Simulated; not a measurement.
# Te2Mo: Nb on a Mo site

Aim: put Nb on a Mo site into a supercell of Te2Mo, relax it, and see where its spin, its levels and any extra charge sit.

Method: DFT PBE, scalar-relativistic, plane waves, PAW.

## 1. The system as given

The structure is monoclinic, space group Pm (No. 6). The conventional cell has a = 6.346 Å, b = 3.494 Å, c = 14.866 Å, α = 90.00°, β = 92.12°, γ = 90.00°. Te (site symmetry m) has 3 Mo at 2.82 to 2.84 Å as nearest neighbours. Te (site symmetry m) has 3 Mo at 2.70 to 2.71 Å as nearest neighbours. Only part of the 12 independent sites is listed.

Structure file:

```
CELL_PARAMETERS angstrom
-6.34645 3.49422 0.00000
-6.34645 -6.98843 0.00000
-0.54902 0.00000 14.85616
ATOMIC_POSITIONS crystal
Te 0.72044 0.86022 0.90115
Te 0.05377 0.52688 0.90115
Te 0.38710 0.19355 0.90115
Te 0.44594 0.97297 0.09855
Te 0.77927 0.63964 0.09855
Te 0.11260 0.30630 0.09855
Te 0.22703 0.86352 0.86175
Te 0.56036 0.53018 0.86175
Te 0.89370 0.19685 0.86175
Te 0.93930 0.96965 0.13792
Te 0.27264 0.63632 0.13792
Te 0.60597 0.30298 0.13792
Te 0.87831 0.68915 0.63827
Te 0.21164 0.35582 0.63827
Te 0.54497 0.02249 0.63827
Te 0.62186 0.81093 0.36206
Te 0.95520 0.47760 0.36206
Te 0.28853 0.14426 0.36206
Te 0.37583 0.68791 0.59892
Te 0.70916 0.35458 0.59892
Te 0.04249 0.02125 0.59892
Te 0.12461 0.81230 0.40139
Te 0.45794 0.47897 0.40139
Te 0.79128 0.14564 0.40139
Mo 0.45400 0.72700 0.99309
Mo 0.78733 0.39367 0.99309
Mo 0.12066 0.06033 0.99309
Mo 0.04567 0.77284 0.00653
Mo 0.37901 0.43950 0.00653
Mo 0.71234 0.10617 0.00653
Mo 0.38014 0.94007 0.49352
Mo 0.71348 0.60674 0.49352
Mo 0.04681 0.27341 0.49352
Mo 0.78688 0.89344 0.50683
Mo 0.12021 0.56011 0.50683
Mo 0.45354 0.22677 0.50683
```

The runs take a perfect supercell of 36 atoms; the defect goes to fractional position (0.454, 0.727, 0.993).

## 2. The perfect supercell

File input.yaml:

```yaml
crystal:
  lattice:
    - [-6.34645, 3.494216, 0.0]
    - [-6.346449, -6.988432, 0.0]
    - [-0.549025, 0.0, 14.856159]
  atoms:
    - { symbol: Te, position: [0.720436, 0.860218, 0.901154] }
    - { symbol: Te, position: [0.053768, 0.526884, 0.901154] }
    - { symbol: Te, position: [0.387102, 0.193551, 0.901154] }
    - { symbol: Te, position: [0.445938, 0.972969, 0.09855] }
    - { symbol: Te, position: [0.779272, 0.639636, 0.09855] }
    - { symbol: Te, position: [0.112604, 0.306302, 0.09855] }
    - { symbol: Te, position: [0.22703, 0.863515, 0.861752] }
    - { symbol: Te, position: [0.560364, 0.530182, 0.861752] }
    - { symbol: Te, position: [0.893698, 0.196849, 0.861752] }
    - { symbol: Te, position: [0.939302, 0.969651, 0.137923] }
    - { symbol: Te, position: [0.272636, 0.636318, 0.137923] }
    - { symbol: Te, position: [0.605968, 0.302984, 0.137923] }
    - { symbol: Te, position: [0.878306, 0.689153, 0.638274] }
    - { symbol: Te, position: [0.21164, 0.35582, 0.638274] }
    - { symbol: Te, position: [0.544974, 0.022487, 0.638274] }
    - { symbol: Te, position: [0.621864, 0.810932, 0.362063] }
    - { symbol: Te, position: [0.955196, 0.477598, 0.362063] }
    - { symbol: Te, position: [0.28853, 0.144265, 0.362063] }
    - { symbol: Te, position: [0.375826, 0.687913, 0.598924] }
    - { symbol: Te, position: [0.70916, 0.35458, 0.598924] }
    - { symbol: Te, position: [0.042492, 0.021246, 0.598924] }
    - { symbol: Te, position: [0.124608, 0.812304, 0.401392] }
    - { symbol: Te, position: [0.457942, 0.478971, 0.401392] }
    - { symbol: Te, position: [0.791276, 0.145638, 0.401392] }
    - { symbol: Mo, position: [0.453998, 0.726999, 0.99309] }
    - { symbol: Mo, position: [0.78733, 0.393665, 0.99309] }
    - { symbol: Mo, position: [0.120664, 0.060332, 0.99309] }
    - { symbol: Mo, position: [0.045672, 0.772836, 0.006532] }
    - { symbol: Mo, position: [0.379006, 0.439503, 0.006532] }
    - { symbol: Mo, position: [0.71234, 0.10617, 0.006532] }
    - { symbol: Mo, position: [0.380144, 0.940072, 0.49352] }
    - { symbol: Mo, position: [0.713476, 0.606738, 0.49352] }
    - { symbol: Mo, position: [0.04681, 0.273405, 0.49352] }
    - { symbol: Mo, position: [0.786876, 0.893438, 0.506827] }
    - { symbol: Mo, position: [0.12021, 0.560105, 0.506827] }
    - { symbol: Mo, position: [0.453542, 0.226771, 0.506827] }
basis:
  ecutwfc: 420
  fft_grid_basis: typed
kpoints:
  mp_grid: { grid: [2, 1, 1] }
hamiltonian:
  xc: pbe
  pseudopotentials: { kind: paw }
scf:
  occupations: { method: gaussian, width: 0.05 }
output:
  forces: true
  stress: false
  eigenvalues: true
  bader: false
  write_density: true
  volumetric_format: npy
```

Run with:

```
> dft run input.yaml --threads 8 --pin off --max-ram 16384MiB --backend cpu --events-out ev --progress --plain --runs-dir out
```

Output, shortened:

```text
Warning: the atoms were moved onto the symmetric positions of the space group found under crystal.symmetry.tolerance 1.0e-5 (fractional; no operation is sought that the atoms, as they stand in a round, miss by more than twice it, and no atom is moved by as much as it), and the run uses [...]
Warning: RAYON_NUM_THREADS=8 ignored (pool sized by the plan → 8); use --threads N
[...]
Pseudopotentials: kind: paw
Pseudopotential: Te, paw, valence charge 16, recommended cutoff 420 eV (normal), Te.paw
Pseudopotential: Mo, paw, valence charge 14, recommended cutoff 420 eV (normal), Mo.paw
Functional definition: PBE
[...]
Crystal: 36 atoms, lattice volume = 988.345 Å³
Basis set: ecut = 420 eV, 19287 PW (Γ), exchange–correlation on 100×128×200 points (8 copies of the dense FFT grid, shifted against one another)
[...]
SCF iter  11: F=-227000.810232 eV  HF=-227000.810232 eV  |F-HF|=9.90e-10  |Δ(HF+E_count)|=   1.41e-8  Δρ=8.45e-7  dr2=8.75e-9  ethr=1.81e-11  ⟨swp⟩=10.5  Hψ=2216  notcnv=0
[...]
SCF converged after 11 iterations
Free energy (F): -227000.810232 eV
[...]
E sigma→0 (E₀):  -227000.806210 eV
Entropy (-TS):   -0.008045 eV (-0.223 meV/atom)
Fermi energy:    11.239839 eV
[...]
--- Forces (eV/Å), atoms counted from 1 ---
  atom   1  Te    -0.00092317     0.02645852    -0.13620639
  atom   2  Te    -0.00092317     0.02645852    -0.13620639
  atom   3  Te    -0.00092317     0.02645852    -0.13620639
  atom   4  Te     0.00389263    -0.02630850     0.13077086
  atom   5  Te     0.00389263    -0.02630850     0.13077086
  atom   6  Te     0.00389263    -0.02630850     0.13077086
  atom   7  Te     0.16608946     0.04455830    -0.25264996
  atom   8  Te     0.16608946     0.04455830    -0.25264996
[...]
--- Band table (eV) ---
[...]
```

It took 17 s on 8 threads of Arm Neoverse N1, shared host; peak memory 3 GiB.

(Continued in part 2 of 4.)
